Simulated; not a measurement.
# ZnS: a trigonal deformation path, part 2 of 2

Aim: for ZnS, look for other minima along a trigonal path.

DFT PBE, scalar-relativistic, plane waves, PAW. Earlier steps stand in the parts before.

## (11) ρ = 1.700

Contents of input.yaml:

```yaml
crystal:
  lattice:
    - [1.064165127, 3.3445189706, 3.3445189706]
    - [3.3445189706, 1.064165127, 3.3445189706]
    - [3.3445189706, 3.3445189706, 1.064165127]
  atoms:
    - { symbol: Zn, position: [0.0, 0.0, 0.0] }
    - { symbol: S, position: [0.75, 0.75, 0.75] }
basis:
  ecutwfc: 420
kpoints:
  mp_grid: { grid: [10, 10, 10] }
hamiltonian:
  xc: pbe
scf:
  occupations: { method: gaussian, width: 0.05 }
output:
  forces: true
  stress: true
  eigenvalues: true
  write_density: true
  write_potential: true
  elf: true
  volumetric_format: npy
```

Run with:

```sh
> dft run input.yaml --threads 1 --pin off --max-ram 2560MiB --backend cpu --events-out ev --progress --plain --runs-dir out
```

Output:

```text
Warning: RAYON_NUM_THREADS=1 ignored (pool sized by the plan → 1); use --threads N
basis.fft_grid_basis auto: the FFT boxes are laid along the combinations [[1, -1, 0], [0, 1, 0], [0, -1, 1]] of the cell's own vectors, 3.225, 4.848 and 3.225 Å long. The dense box has 24×36×24 points. Along the cell's own vectors, as sized, it would have 36×36×36, 2.25 times as many. Of the 6 symmetry operations that the crystal satisfies within crystal.symmetry.tolerance (time reversal apart; of a slab, those that keep its plane) the dense box along the cell's own vectors carries 6, and the one as laid loses 4 of those. basis.fft_grid_basis: typed keeps the cell's own vectors: state it where this run's energies or levels are differenced outside the engine with another run's, or held beside a run that keeps those vectors. Those combinations have planes normal to reciprocal vector 3, as the cell's own vectors have. Each planar average written beside output.write_density, output.write_potential has a row for each plane of the box: 24. The volumetric files lie along those combinations, not along the cell's own vectors: a cube or XSF file states them, and fields.json those of NumPy files.
Engine: dft, x86_64-unknown-linux-gnu
Pseudopotentials: kind: paw
Pseudopotential: Zn, paw, valence charge 12, recommended cutoff 420 eV (normal), Zn.paw
Pseudopotential: S, paw, valence charge 6, recommended cutoff 420 eV (normal), S.paw
Functional definition: PBE
  parameter kappa = 0.804
  parameter beta = 0.06672455060314922
  exchange = pbe_x(kappa = kappa, mu = beta*pi^2/3)
  correlation = pbe_c(beta = beta)
Crystal: 2 atoms, lattice volume = 40.317 Å³
Basis set: ecut = 420 eV, 813 PW (Γ), FFT grids on a1−a2, a2, −a2+a3, exchange–correlation on 48×72×48 points (8 copies of the dense FFT grid, shifted against one another)
Bands: 13, of which v1, the nominal top of the filled ones, is band 9 counted from 1 (8 counted from 0)
Symmetry: 6 space group operations
Space group: R3m (ITA 160), of the structure as read, at distance tolerance 3.4e-5 Å
k-points: 116 of 1000 (time reversal used)
Non-local potential: Zn, projectors of the file, l = 0: 2, l = 1: 2, l = 2: 3, l = 3: 1
Non-local potential: S, projectors of the file, l = 0: 2, l = 1: 2, l = 2: 2
PAW form: soft (Blöchl's): semilocal exchange-correlation on the pseudo side does not see the compensation charge
PAW one-centre angular grid: Zn, 590 points (default); XC on 64 Gauss nodes
PAW one-centre angular grid: S, 110 points (default); XC on 64 Gauss nodes
Initial density: superposition of atomic densities (neutral atoms: chi_scale 0, normalization atom), corrected by the library's trained network
Initial wavefunctions: pseudopotential atomic-orbital guess
Functional: x = pbe(κ = 0.804, μ = 0.2195149727645171), c = pbe(β = 0.06672455060314922)
SCF iter   1: F=—  HF=-4220.792388 eV  |F-HF|=—  |Δ(HF+E_count)|=         —  Δρ=2.50e-3  dr2=2.84e-3  ethr=1.77e-3  ⟨swp⟩=5.8  Hψ=9209  notcnv=0
preconditioner: auto → LDOS  [metal: Δε(μ)=0.022 eV  Ē_g=12.285 eV  σ=0.050 eV  W_gap=0.24  n_scr=8 (ndim 8)  ℏωp=24.8 eV  f_vac=0.055  D(μ)=1.27/eV (n_scr^D=8)  β→1.0]
SCF iter   2: F=—  HF=-4220.792674 eV  |F-HF|=—  |Δ(HF+E_count)|=   2.86e-4  Δρ=2.48e-3  dr2=1.75e-3  ethr=1.58e-5  ⟨swp⟩=2.0  Hψ=3883  notcnv=0  defer=1
SCF iter   3: F=—  HF=-4220.792216 eV  |F-HF|=—  |Δ(HF+E_count)|=   4.58e-4  Δρ=9.92e-4  dr2=2.82e-4  ethr=9.70e-6  ⟨swp⟩=2.0  Hψ=2678  notcnv=0  defer=1
SCF iter   4: F=—  HF=-4220.792121 eV  |F-HF|=—  |Δ(HF+E_count)|=   9.45e-5  Δρ=2.40e-4  dr2=2.48e-5  ethr=1.56e-6  ⟨swp⟩=2.1  Hψ=2171  notcnv=0  defer=1
SCF iter   5: F=—  HF=-4220.792123 eV  |F-HF|=—  |Δ(HF+E_count)|=   2.19e-6  Δρ=6.53e-5  dr2=2.40e-6  ethr=1.38e-7  ⟨swp⟩=2.0  Hψ=2312  notcnv=0  defer=1
SCF iter   6: F=—  HF=-4220.792124 eV  |F-HF|=—  |Δ(HF+E_count)|=   7.04e-7  Δρ=1.73e-5  dr2=1.43e-7  ethr=1.33e-8  ⟨swp⟩=2.2  Hψ=2337  notcnv=0  defer=1
SCF iter   7: F=-4220.792124 eV  HF=-4220.792124 eV  |F-HF|=1.58e-8  |Δ(HF+E_count)|=   1.26e-7  Δρ=6.14e-6  dr2=3.20e-8  ethr=5.56e-10  ⟨swp⟩=9.6  Hψ=11236  notcnv=0
SCF 1 converged in 7 iterations: F = -4220.792124 eV  dr2 = 3.20e-8
SCF converged after 7 iterations
Free energy (F): -4220.792124 eV
Harris-Foulkes:  -4220.792124 eV  (|F-HF|=1.58e-8)
Internal energy: -4220.790543 eV  (E = F + TS)
E sigma→0 (E₀):  -4220.791334 eV
Entropy (-TS):   -0.001581 eV (-0.791 meV/atom)
Fermi energy:    6.759664 eV
--- Per-component energies (eV) ---
  E_band       = -0.910513
  E_kinetic    = 241.947449
  E_local      = -2235.362058  (includes V_loc(G=0)·N_el)
  E_nonlocal   = 642.573902
  E_hartree    = 945.430054
  E_xc         = -235.781650
  E_vxc        = -141.314388  (∫ρ·V_xc dr)
  E_paw        = -2427.060885  (= ΣΔE_a)
  E_vpaw       = -399.612528  (= ΣTr[D̂ρ^β])
  E_aug_tail   = -0.000359  (compensation charges beyond the density's cutoff)
  E_ewald      = -1152.536997
  E_smearing   = -0.001581  (= −TS)
  E_closure    = -0.000000  (closes the sum)
  Σ components = -4220.792124   (vs F -4220.792124, Δ=0.00e0)
--- Forces (eV/Å), atoms counted from 1 ---
  atom   1  Zn    -0.48479647    -0.48479647    -0.48479647
  atom   2  S      0.48484830     0.48484830     0.48484830
  max |Σ_I F_I| component: 5.18e-5 eV/Å
--- Stress (GPa, compression-positive) ---
       17.729173     -10.350264     -10.350264
      -10.350264      17.729173     -10.350264
      -10.350264     -10.350264      17.729173
  P = ⅓ Tr σ = 17.7292 GPa (177.292 kbar)
--- Band table (eV; the first three rows and the last of 116) ---
  k-point 0: bands = ["-8.1107", "-1.1583", "-1.0905", "-1.0905", "-0.5953", "-0.5953", "2.6356", "5.4261", "7.0219", "7.0219", "13.0616", "14.8965", "14.8965"]
  k-point 1: bands = ["-7.9859", "-1.1469", "-1.0798", "-1.0702", "-0.6124", "-0.5908", "2.6671", "5.6124", "6.3193", "6.8238", "13.6018", "14.3855", "15.2043"]
  k-point 2: bands = ["-7.6340", "-1.1968", "-1.0264", "-0.9693", "-0.6437", "-0.5669", "2.7430", "4.6561", "6.3594", "6.4051", "12.7763", "14.2356", "15.5983"]
  k-point 115: bands = ["-7.9845", "-1.1419", "-1.0842", "-1.0842", "-0.5943", "-0.5943", "0.7603", "6.9502", "6.9502", "9.4282", "12.9221", "15.0067", "15.0067"]
```

Run time: 6 s. Hardware: 1 thread of Intel Xeon Platinum 8488C (Sapphire Rapids), shared host; peak memory 0.4 GiB.

Axes a, b and c in the maps are those of this run's conventional cell (a, b, c = 3.225, 3.225, 13.429 Å).

Density in a lattice plane of the grid's cell (edges 3.22 and 13.43 Å, at 0.000 of the third edge), which holds Zn and S.

Values in e/Å³, 12 rows by 6 columns:
```
 0.16  0.11  0.05  0.03  0.05  0.11
 0.35  0.22  0.08  0.03  0.08  0.22
 0.07  1.12  0.46  0.17  0.46  1.12
 0.38  0.33  0.29  0.40  0.29  0.33
 0.03  0.03  0.05  0.06  0.05  0.03
 0.02  0.03  0.07  0.10  0.07  0.03
 0.07  0.15  0.45  0.73  0.45  0.15
 0.07  0.12  0.29  0.50  0.29  0.12
 0.02  0.03  0.05  0.06  0.05  0.03
 0.02  0.04  0.07  0.10  0.07  0.04
 0.23  0.26  0.45  0.61  0.45  0.26
45.91  4.20  0.32  0.20  0.32  4.20
```
Columns run along the first of these edges and rows up along the second, over one cell in 6 and 12 even steps from the bottom left corner. Atoms in the plane (fractional): Zn at (0.00, 0.00), S at (1.00, 0.75).

ELF in the same plane.

Ten even steps from '0' (0.00) to '9' (0.88):
```
111111
010001
762026
996069
078187
784248
542224
111111
000000
003530
027972
027972
023332
012221
001110
000100
015751
128982
126862
002420
```
Columns run along the first of these edges and rows up along the second, over one cell in 6 and 20 even steps from the bottom left corner. Atoms in the plane (fractional): Zn at (0.00, 0.00), S at (1.00, 0.75).

Both are smooth fields of the valence electrons: close to the nuclei they are not physical.

Maxima of ELF outside the ion cores: 0.90 beside S, off the lines to its neighbours, 0.9 Å from S; 0.88 on the S–Zn line, 0.8 Å from S.

## (12) ρ = 0.930

Contents of input.yaml:

```yaml
crystal:
  lattice:
    - [-0.1301160929, 2.6580858973, 2.6580858973]
    - [2.6580858973, -0.1301160929, 2.6580858973]
    - [2.6580858973, 2.6580858973, -0.1301160929]
  atoms:
    - { symbol: Zn, position: [0.0, 0.0, 0.0] }
    - { symbol: S, position: [0.75, 0.75, 0.75] }
basis:
  ecutwfc: 420
kpoints:
  mp_grid: { grid: [10, 10, 10] }
hamiltonian:
  xc: pbe
scf:
  occupations: { method: gaussian, width: 0.05 }
output:
  forces: true
  stress: true
  eigenvalues: true
```

Run with:

```sh
> dft run input.yaml --threads 1 --pin off --max-ram 2560MiB --backend cpu --events-out ev --progress --plain --runs-dir out
```

Output, shortened:

```text
[...]
SCF converged after 6 iterations
Free energy (F): -4222.673993 eV
[...]
E sigma→0 (E₀):  -4222.673993 eV
Fermi energy:    6.549515 eV
[...]
--- Forces (eV/Å), atoms counted from 1 ---
  atom   1  Zn     0.32766847     0.32766847     0.32766847
  atom   2  S     -0.32766161    -0.32766161    -0.32766161
[...]
--- Stress (GPa, compression-positive) ---
        0.670671       3.424175       3.424175
        3.424175       0.670671       3.424175
        3.424175       3.424175       0.670671
  P = ⅓ Tr σ = 0.6707 GPa (6.707 kbar)
--- Band table (eV; the first three rows and the last of 116) ---
  k-point 0: bands = ["-7.5002", "-0.8010", "-0.7424", "-0.7424", "-0.2824", "-0.2824", "5.4450", "5.4450", "5.6235", "7.4755", "11.5767", "11.5767", "12.6812"]
[...]
```

It took 4.9 s on 1 thread of Intel Xeon Platinum 8488C (Sapphire Rapids), shared host; peak memory 0.4 GiB.

## (13) Point ρ = 1.080

Contents of input.yaml:

```yaml
crystal:
  lattice:
    - [0.141473802, 2.7941075903, 2.7941075903]
    - [2.7941075903, 0.141473802, 2.7941075903]
    - [2.7941075903, 2.7941075903, 0.141473802]
  atoms:
    - { symbol: Zn, position: [0.0, 0.0, 0.0] }
    - { symbol: S, position: [0.75, 0.75, 0.75] }
basis:
  ecutwfc: 420
kpoints:
  mp_grid: { grid: [10, 10, 10] }
hamiltonian:
  xc: pbe
scf:
  occupations: { method: gaussian, width: 0.05 }
output:
  forces: true
  stress: true
  eigenvalues: true
  write_density: true
  write_potential: true
  elf: true
  volumetric_format: npy
```

Run with:

```sh
> dft run input.yaml --threads 1 --pin off --max-ram 2560MiB --backend cpu --events-out ev --progress --plain --runs-dir out
```

Output, shortened:

```text
[...]
SCF converged after 6 iterations
Free energy (F): -4222.675203 eV
[...]
E sigma→0 (E₀):  -4222.675203 eV
Fermi energy:    6.534505 eV
[...]
--- Forces (eV/Å), atoms counted from 1 ---
  atom   1  Zn    -0.17374076    -0.17374076    -0.17374076
  atom   2  S      0.17373605     0.17373605     0.17373605
[...]
--- Stress (GPa, compression-positive) ---
        0.671111      -2.954898      -2.954898
       -2.954898       0.671111      -2.954898
       -2.954898      -2.954898       0.671111
  P = ⅓ Tr σ = 0.6711 GPa (6.711 kbar)
--- Band table (eV; the first three rows and the last of 116) ---
  k-point 0: bands = ["-7.5006", "-0.7756", "-0.7756", "-0.7263", "-0.2815", "-0.2815", "5.2797", "5.6165", "5.6165", "7.4516", "11.3609", "12.2578", "12.2578"]
[...]
```

Run time: 7.9 s. Hardware: 1 thread of Intel Xeon Platinum 8488C (Sapphire Rapids), shared host; peak memory 0.4 GiB.

The maps below are laid out on this run's own conventional cell (a, b, c = 3.751, 3.751, 9.924 Å).

Density in a lattice plane of the grid's cell (edges 3.75 and 9.92 Å, at 0.000 of the third edge), which holds Zn and S.

Ten even steps from '0' (0.01 e/Å³) to '9' (45.94 e/Å³):
```
1000000000
0000000000
0000000000
0000000000
0000000000
0000000000
0000000000
0000000000
0000000000
0000000000
0000000000
0000000000
0000000000
0000000000
0000000000
0000000000
0000000000
0000000000
1000000000
9200000002
```
Columns run along the first of these edges and rows up along the second, over one cell in 10 and 20 even steps from the bottom left corner. Atoms in the plane (fractional): Zn at (0.00, 0.00), S at (1.00, 0.25).

ELF in the same plane.

Values, 12 rows by 6 columns:
```
0.18 0.18 0.62 0.74 0.62 0.18
0.06 0.09 0.35 0.51 0.35 0.09
0.01 0.03 0.10 0.13 0.10 0.03
0.02 0.11 0.29 0.30 0.29 0.11
0.02 0.13 0.62 0.77 0.62 0.13
0.01 0.04 0.35 0.57 0.35 0.04
0.16 0.11 0.10 0.13 0.10 0.11
0.77 0.79 0.29 0.17 0.29 0.79
0.02 0.80 0.61 0.14 0.61 0.80
0.90 0.81 0.35 0.03 0.35 0.81
0.15 0.16 0.10 0.05 0.10 0.16
0.00 0.09 0.29 0.55 0.29 0.09
```
Columns run along the first of these edges and rows up along the second, over one cell in 6 and 12 even steps from the bottom left corner. Atoms in the plane (fractional): Zn at (0.00, 0.00), S at (1.00, 0.25).

Both are smooth fields of the valence electrons: close to the nuclei they are not physical.

Maxima of ELF outside the ion cores: 0.90 on the S–Zn line, 0.9 Å from S; 0.90 in the shell around S, 0.8 Å from S.

## (14) Results of the scan

The scan, with free energies counted from the undisturbed cell:

| ρ | ΔE (meV/atom) | pressure (GPa) | gap on the mesh (eV) | space group |
| --- | --- | --- | --- | --- |
| 0.500 | 5280.5 | 84.9 | 0.46 | R3m |
| 0.600 | 2348.0 | 42.5 | 0.84 | R3m |
| 0.710 | 883.3 | 17.4 | 1.45 | R3m |
| 0.850 | 165.5 | 3.5 | 1.68 | R3m |
| 0.930 | 30.2 | 0.7 | 1.85 | R3m |
| 1.000 | 0.0 | 0.0 | 2.02 | F-43m |
| 1.080 | 29.6 | 0.7 | 1.84 | R3m |
| 1.200 | 152.1 | 3.4 | 1.27 | R3m |
| 1.410 | 478.1 | 10.2 | 0.00 | R3m |
| 1.700 | 971.1 | 17.7 | 0.00 | R3m |
| 2.000 | 1373.4 | 21.9 | 0.00 | R3m |

Where the gap reads zero, the mesh chosen for the insulator is on the coarse side.

## (15) Outcome

What follows sums up all 2 parts.

```
     quantity                         value
highest point  5280.5 meV/atom at ρ = 0.500
```

In words: No sampled point lies below the undisturbed cell. No sampled point inside the path is a dip, apart from those named. The gap on the mesh, 2.02 eV at the start, reads zero at ρ = 1.410. Spin polarisation is off in the runs that give these values; a magnetic solution could lie lower. Where forces pass 15 eV/Å atoms stand far too close, the PAW spheres overlap strongly and those numbers are rough.
